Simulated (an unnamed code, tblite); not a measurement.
**The cluster In₇Sb₆F₃: which spin state is lowest**

Is the singlet the ground state of the cluster In₇Sb₆F₃? Other spin states are computed and compared level by level.

Computed with the unnamed code, Gaussian basis. Level: level and basis change from run to run.

The runs, in order: triplet, at the geometry of the singlet (GFN1-xTB, PBE0-D4/def2-TZVP, PBE-D4/def2-TZVP); the singlet's energies come from earlier runs.

## 1. The structure

The singlet was relaxed beforehand with PBE-D4/def2-SVP.

16 atoms, charge 0, spin multiplicity 1.

Bond lengths: Sb1–Sb5 2.735 Å, Sb1–In7 2.873 Å, Sb1–F14 2.165 Å, Sb2–Sb3 2.910 Å, Sb2–In7 3.086 Å, Sb2–In10 2.902 Å, Sb3–In7 2.826 Å, Sb3–In9 3.140 Å, Sb4–Sb6 2.770 Å, Sb4–In11 2.905 Å, Sb4–In12 3.101 Å, Sb5–In11 2.776 Å, Sb6–In8 3.208 Å, Sb6–In10 2.875 Å, In7–In8 3.201 Å, In7–F15 2.297 Å, In8–In11 3.045 Å, In9–In10 3.251 Å and more. Angles: Sb5–Sb1–In7 104.6°, Sb5–Sb1–F14 107.2°, In7–Sb1–F14 83.6°, Sb3–Sb2–In7 56.1°, Sb3–Sb2–In10 105.6°, In7–Sb2–In10 94.6°, Sb2–Sb3–In7 65.1°, Sb2–Sb3–In9 69.4°, In7–Sb3–In9 109.9°, Sb6–Sb4–In11 103.5°, Sb6–Sb4–In12 76.3°, In11–Sb4–In12 110.7°, Sb1–Sb5–In11 86.4°, Sb4–Sb6–In8 82.3°, Sb4–Sb6–In10 99.2°, In8–Sb6–In10 70.4°, Sb1–In7–Sb2 125.4°, Sb1–In7–Sb3 150.5° and more.

In, Sb take a core potential in the def2 sets. No spin-orbit coupling is included.

## 2. Triplet at the fixed geometry, GFN1-xTB

Tight binding, by tblite at 300 K electronic temperature and without a spin-polarisation term:

```python
tblite.interface.Calculator('GFN1-xTB', numbers, positions, charge=0, uhf=2).singlepoint()
```

Energy -1135.0101 eV.

## 3. Triplet at the fixed geometry, PBE0-D4/def2-TZVP

File in.yaml:

```yaml
crystal:
  periodic: [false, false, false]
  atoms:
    - {symbol: Sb, position_ang: [-3.450837, 2.103308, 0.821568]}
    - {symbol: Sb, position_ang: [-0.933193, -2.491466, 1.595701]}
    - {symbol: Sb, position_ang: [-2.163063, -2.934654, -1.004278]}
    - {symbol: Sb, position_ang: [2.916444, 2.197001, -0.093893]}
    - {symbol: Sb, position_ang: [-2.213797, 4.187948, -0.445638]}
    - {symbol: Sb, position_ang: [3.055209, 0.557047, 2.134612]}
    - {symbol: In, position_ang: [-2.106264, -0.239161, -0.158468]}
    - {symbol: In, position_ang: [-0.130494, 0.927016, 2.073377]}
    - {symbol: In, position_ang: [0.736224, -4.137951, -0.936984]}
    - {symbol: In, position_ang: [1.831356, -1.803775, 1.042502]}
    - {symbol: In, position_ang: [0.063332, 2.599547, -0.463313]}
    - {symbol: In, position_ang: [3.797008, -0.542343, -1.250685]}
    - {symbol: In, position_ang: [-0.064244, -1.144733, -3.019462]}
    - {symbol: F, position_ang: [-2.330364, 1.696066, 2.628954]}
    - {symbol: F, position_ang: [-0.555893, 0.644792, -1.604625]}
    - {symbol: F, position_ang: [1.548586, -1.618633, -1.319389]}
basis:
  gaussian: {orbitals: def2-TZVP, fitting: {mean_field: def2-universal-jkfit}}
magnetization: {spin_polarized: true, initial_magnetization: 2}
hamiltonian: {xc: pbe0, dispersion: d4}
scf: {omitted_lower_state_checks: [starts]}
output: {orbitals: {seedname: orbitals}}
```

Launch:

```sh
$ dft run in.yaml --threads 2 --pin off --events-out ev --progress --plain --max-ram 32768MiB --backend cuda --devices 0, --max-vram 18GiB
```

The log of the run:

```text
Functional definition: PBE0
  name "PBE0"
  cite "Adamo & Barone, J. Chem. Phys. 110, 6158 (1999) doi:10.1063/1.478522"
  cite "Perdew, Burke & Ernzerhof, Phys. Rev. Lett. 77, 3865 (1996) doi:10.1103/PhysRevLett.77.3865"
  parent pbe
  parameter a = 0.25
  parameter kappa = 0.804
  parameter beta = 0.06672455060314922
  exchange = (1 - a)*pbe_x(kappa = kappa, mu = beta*pi^2/3) + a*exact_x
  correlation = pbe_c(beta = beta)
these checks for a lower state are left out or cut short: starts
3065 factors; integrals over basis functions are off by at most 1.6e0 eV
mean field evaluation 1: about -83596.7167 eV, gradient 5.4e1 eV
mean field evaluation 2: about -83517.2500 eV, gradient 1.6e2 eV
mean field evaluation 4: about -83606.0562 eV, gradient 1.7e1 eV
mean field evaluation 8: about -83607.5772 eV, gradient 5.3e-1 eV
mean field evaluation 16: about -83607.5908 eV, gradient 5.7e-2 eV
mean field evaluation 32: about -83607.5912 eV, gradient 7.3e-4 eV
mean field -83607.59115461 eV, -3072.5223036712 hartree, gradient 1.1e-5 eV, S^2 2.039324; 0 other end points of the search recorded, 0 dependent functions left out
reference -83607.59120677 eV, -3072.5223055881 hartree; 157, 155 occupied and 586, 588 virtual orbitals, 3065 factors
Total energy: -83609.32857141 eV, -3072.5861525609 hartree
Checks for a lower state left out: starts
```

Wall time 22 s (1 × H100 (card shared with other runs) with 2 threads of AMD EPYC 7R13, shared host); peak host memory 1.4 GiB.

HOMO -4.30 eV, LUMO -4.13 eV (over both spins); ⟨S²⟩ 2.039 (pure: 2.00).

## 4. Triplet at the fixed geometry, PBE-D4/def2-TZVP

start.molden holds the orbitals of an earlier run on this state, given as this run's starting guess.

Edit in.yaml of step 3 so:

```diff
@@ -20,5 +20,5 @@
 basis:
-  gaussian: {orbitals: def2-TZVP, fitting: {mean_field: def2-universal-jkfit}}
+  gaussian: {orbitals: def2-TZVP, fitting: {mean_field: def2-universal-jkfit}, initial_orbitals: start.molden}
 magnetization: {spin_polarized: true, initial_magnetization: 2}
-hamiltonian: {xc: pbe0, dispersion: d4}
+hamiltonian: {xc: pbe, dispersion: d4}
 scf: {omitted_lower_state_checks: [starts]}
```

The command is unchanged.

The log of the run:

```text
Functional definition: PBE
  name "PBE"
  cite "Perdew, Burke & Ernzerhof, Phys. Rev. Lett. 77, 3865 (1996) doi:10.1103/PhysRevLett.77.3865"
  parent pbe
  parameter kappa = 0.804
  parameter beta = 0.06672455060314922
  exchange = pbe_x(kappa = kappa, mu = beta*pi^2/3)
  correlation = pbe_c(beta = beta)
these checks for a lower state are left out or cut short: starts
3065 factors; integrals over basis functions are off by at most 1.6e0 eV
mean field evaluation 1: about -83607.2206 eV, gradient 1.2e1 eV
mean field evaluation 2: about -83607.8013 eV, gradient 6.8e-1 eV
mean field evaluation 4: about -83607.8401 eV, gradient 2.4e-1 eV
mean field evaluation 8: about -83607.8412 eV, gradient 4.9e-4 eV
mean field evaluation 16: about -83607.8412 eV, gradient 1.0e-5 eV
mean field -83607.84116683 eV, -3072.5314914510 hartree, gradient 1.0e-5 eV, S^2 2.008022; 0 other end points of the search recorded, 0 dependent functions left out
reference -83607.84123524 eV, -3072.5314939648 hartree; 157, 155 occupied and 586, 588 virtual orbitals, 3065 factors
Total energy: -83609.75627542 eV, -3072.6018703934 hartree
Checks for a lower state left out: starts
```

Wall time 27 s (1 × H100 (card shared with other runs) with 2 threads of AMD EPYC 7R13, shared host); peak host memory 1.4 GiB.

From the report: HOMO -3.73 eV, LUMO -4.44 eV (over both spins; with the spin held, an empty level of the minority spin lies below the top filled one); ⟨S²⟩ 2.008 (pure: 2.00).

## 5. Triplet less singlet, vertical

The singlet's energies are those of its earlier runs, whose logs aren't repeated here.

```
            level  triplet less singlet, vertical (kcal/mol)    time
         GFN1-xTB                                      +20.8       –
 PBE-D4/def2-TZVP                                      +17.0    37 s
PBE0-D4/def2-TZVP                                      +18.5    40 s
```

Times add the two runs. Tight binding without a spin term can't rank spin states.

## 6. Results

| quantity | value |
| --- | --- |
| triplet less singlet, vertical, functionals in def2-TZVP | +17.0 (PBE-D4) to +18.5 kcal/mol (PBE0-D4) |

**Reading.** All functionals put the triplet above the singlet, over a spread of 1.5 kcal/mol. The checks for a lower triplet were left out, so another state of that spin may lie lower. These are electronic energies, without zero-point motion, entropy or surroundings.
